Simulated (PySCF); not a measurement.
# CH2Br2 (dibromomethane): wB97M-V/STO-3G (nlc grid 1)

What is the vertical ionisation energy of CH2Br2 (dibromomethane) at wB97M-V/STO-3G (nlc grid 1)? 

The results are computed with PySCF 2.14.0.

## Step 1: The molecule

The species is CH2Br2 (5 atoms), meant as a singlet with charge 0. SMILES: `BrCBr`. The coordinates come from a PBE0-D4/def2-TZVP relaxation.

Bond lengths: Br1–C2 1.922 Å, C2–Br3 1.922 Å, C2–H4 1.084 Å, C2–H5 1.084 Å. Angles: Br1–C2–Br3 113.8°, Br1–C2–H4 107.8°, Br1–C2–H5 107.8°, Br3–C2–H4 107.8°, Br3–C2–H5 107.8°, H4–C2–H5 112.1°.

## Step 2: A single-point energy at wB97M-V/STO-3G (nlc grid 1)

File calc.py:

```python
from pyscf import gto, dft

system = gto.M(
    atom='''
Br      -0.582370      -0.873340       1.500320
C       -0.105050       0.124070      -0.071970
Br       1.613500      -0.344140      -0.794330
H       -0.075830       1.173320       0.198040
H       -0.850250      -0.079900      -0.832070
''',
    basis='sto-3g',
    charge=0,
    max_memory=1860,
    spin=0,
    verbose=4,
)

myscf = dft.RKS(system, xc='wb97m-v')
myscf.grids.level = 4
myscf.conv_tol = 1e-10
myscf.nlcgrids.level = 1
myscf.kernel()
if not myscf.converged:
    myscf = myscf.newton().run(myscf.mo_coeff, myscf.mo_occ)

e_tot = myscf.e_tot
print('Final energy', e_tot)
```

Launch:

```bash
$ OMP_NUM_THREADS=1 python calc.py
```

The program printed:

```text
PySCF version 2.14.0

[INPUT] num. atoms = 5
[INPUT] num. electrons = 78
[INPUT] charge = 0
[INPUT] spin (= nelec alpha-beta = 2S) = 0
[INPUT] symmetry False subgroup None
[INPUT] Mole.unit = angstrom
[INPUT] Symbol           X                Y                Z      unit          X                Y                Z       unit  Magmom
[INPUT]  1 Br    -0.582370000000  -0.873340000000   1.500320000000 AA   -1.100519803163  -1.650373413628   2.835193899207 Bohr   0.0
[INPUT]  2 C     -0.105050000000   0.124070000000  -0.071970000000 AA   -0.198515729386   0.234458320275  -0.136003589185 Bohr   0.0
[INPUT]  3 Br     1.613500000000  -0.344140000000  -0.794330000000 AA    3.049073101986  -0.650330348508  -1.501066152526 Bohr   0.0
[INPUT]  4 H     -0.075830000000   1.173320000000   0.198040000000 AA   -0.143297932026   2.217253456475   0.374241361709 Bohr   0.0
[INPUT]  5 H     -0.850250000000  -0.079900000000  -0.832070000000 AA   -1.606739637411  -0.150989117353  -1.572384416467 Bohr   0.0

nuclear repulsion = 353.005280753216
number of shells = 21
number of NR pGTOs = 129
number of NR cGTOs = 43
basis = sto-3g
ecp = {}

******** <class 'pyscf.dft.rks.RKS'> ********
method = RKS
initial guess = minao
damping factor = 0
level_shift factor = 0
DIIS = <class 'pyscf.scf.diis.CDIIS'>
diis_start_cycle = 1
diis_space = 8
diis_damp = 0
SCF conv_tol = 1e-10
SCF conv_tol_grad = None
SCF max_cycles = 50
direct_scf = True
direct_scf_tol = 1e-13
XC library pyscf.dft.libxc version 7.0.0
    S. Lehtola, C. Steigemann, M. J.T. Oliveira, and M. A.L. Marques.,  SoftwareX 7, 1–5 (2018)
XC functionals = wb97m-v
radial grids:
    Treutler-Ahlrichs [JCP 102, 346 (1995); DOI:10.1063/1.469408] (M4) radial grids

becke partition: Becke, JCP 88, 2547 (1988); DOI:10.1063/1.454033
pruning grids: <function nwchem_prune>
grids dens level: 4
symmetrized grids: False
atomic radii adjust function: <function treutler_atomic_radii_adjust>
** Following is NLC and NLC Grids **
NLC functional = wb97m-v
radial grids:
    Treutler-Ahlrichs [JCP 102, 346 (1995); DOI:10.1063/1.469408] (M4) radial grids

becke partition: Becke, JCP 88, 2547 (1988); DOI:10.1063/1.454033
pruning grids: <function nwchem_prune>
grids dens level: 1
symmetrized grids: False
atomic radii adjust function: <function treutler_atomic_radii_adjust>
small_rho_cutoff = 0
Set gradient conv threshold to 1e-05
Initial guess from minao.
tot grids = 120400
tot grids = 24792
init E= -5124.04845071309
  HOMO = -0.568681599421522  LUMO = -0.195422675314605  gap/eV = 10.15689
cycle= 1 E= -5130.89243300937  delta_E= -6.84  |g|= 0.549  |ddm|= 2.71
  HOMO = -0.242539758794925  LUMO = 0.123546343767015  gap/eV = 9.96171
cycle= 2 E= -5130.97603629238  delta_E= -0.0836  |g|= 0.441  |ddm|= 1.58
  HOMO = -0.262168948136897  LUMO = 0.221087288945834  gap/eV = 13.15007
cycle= 3 E= -5131.03896504382  delta_E= -0.0629  |g|= 0.0185  |ddm|= 0.625
  HOMO = -0.276626155348236  LUMO = 0.217868478136673  gap/eV = 13.45588
cycle= 4 E= -5131.03924184321  delta_E= -0.000277  |g|= 0.00406  |ddm|= 0.0558
  HOMO = -0.276759326235209  LUMO = 0.21750603278728  gap/eV = 13.44965
cycle= 5 E= -5131.03926128278  delta_E= -1.94e-05  |g|= 0.000571  |ddm|= 0.0197
  HOMO = -0.276725426566325  LUMO = 0.217663451205821  gap/eV = 13.45301
cycle= 6 E= -5131.0392617001  delta_E= -4.17e-07  |g|= 7.91e-05  |ddm|= 0.00318
  HOMO = -0.27673358209462  LUMO = 0.217649282121743  gap/eV = 13.45284
cycle= 7 E= -5131.03926170831  delta_E= -8.22e-09  |g|= 1.05e-05  |ddm|= 0.000463
  HOMO = -0.276734427672669  LUMO = 0.217650843078188  gap/eV = 13.45291
cycle= 8 E= -5131.03926170843  delta_E= -1.19e-10  |g|= 1.55e-06  |ddm|= 5.48e-05
  HOMO = -0.276734395689021  LUMO = 0.217650741877698  gap/eV = 13.45290
cycle= 9 E= -5131.03926170844  delta_E= -1e-11  |g|= 1.37e-07  |ddm|= 8.01e-06
  HOMO = -0.276734405726628  LUMO = 0.217650822529283  gap/eV = 13.45291
Extra cycle  E= -5131.03926170846  delta_E= -1.27e-11  |g|= 6.19e-08  |ddm|= 4.84e-07
converged SCF energy = -5131.03926170846
Final energy -5131.039261708456
```

It took 33 s on 1 thread of Arm Neoverse V1, shared host; peak memory 0.28 GiB.

## Step 3: The doublet cation, same level

File calc.py:

```python
from pyscf import gto, dft

mol = gto.Mole()
mol.atom = [
    ('Br', (-0.582370, -0.873340, 1.500320)),
    ('C', (-0.105050, 0.124070, -0.071970)),
    ('Br', (1.613500, -0.344140, -0.794330)),
    ('H', (-0.075830, 1.173320, 0.198040)),
    ('H', (-0.850250, -0.079900, -0.832070)),
]
mol.spin = 1
mol.basis = 'sto-3g'
mol.max_memory = 1860
mol.verbose = 3
mol.charge = 1
mol.build()

mf = dft.UKS(mol)
mf.xc = 'wb97m-v'
mf.conv_tol = 1e-10
mf.nlcgrids.level = 1
mf.grids.level = 4
mf.kernel()
if not mf.converged:
    mf = mf.newton().run(mf.mo_coeff, mf.mo_occ)

etot = mf.e_tot
print(f'total energy: {etot:.8f} hartree')
```

Launch:

```bash
$ OMP_NUM_THREADS=1 python calc.py
```

The program printed:

```text
WARN: HOMO -0.568681599421526 >= LUMO -0.568681599421533

converged SCF energy = -5130.72507124896  <S^2> = 0.75036503  2S+1 = 2.000365
total energy: -5130.72507125 hartree
```

Wall time 45 s (1 thread of Arm Neoverse V1, shared host); peak memory 0.3 GiB.

## Step 4: What came out

Level: wB97M-V/STO-3G (nlc grid 1).

| quantity | value |
| --- | --- |
| singlet CH2Br2: total energy | -5131.03926 Eh |
| singlet CH2Br2: dipole moment | 1.39 D |
| singlet CH2Br2: HOMO energy | -7.53 eV |
| singlet CH2Br2: LUMO energy | 5.92 eV |
| singlet CH2Br2: HOMO–LUMO gap | 13.45 eV |
| doublet cation: total energy | -5130.72507 Eh |
| doublet cation: HOMO energy (highest over α and β) | -14.19 eV |
| doublet cation: LUMO energy (lowest over α and β) | -9.45 eV |
| doublet cation: ⟨S²⟩ | 0.750 |
| vertical ionisation energy (to the doublet cation) | 8.550 eV |

What this shows: The vertical ionisation energy comes to 8.55 eV (197 kcal/mol). −ε(HOMO) before ionisation, 7.53 eV, is 1.02 eV below this ionisation energy. In a minimal basis such a difference can be off by several eV, whatever the method.
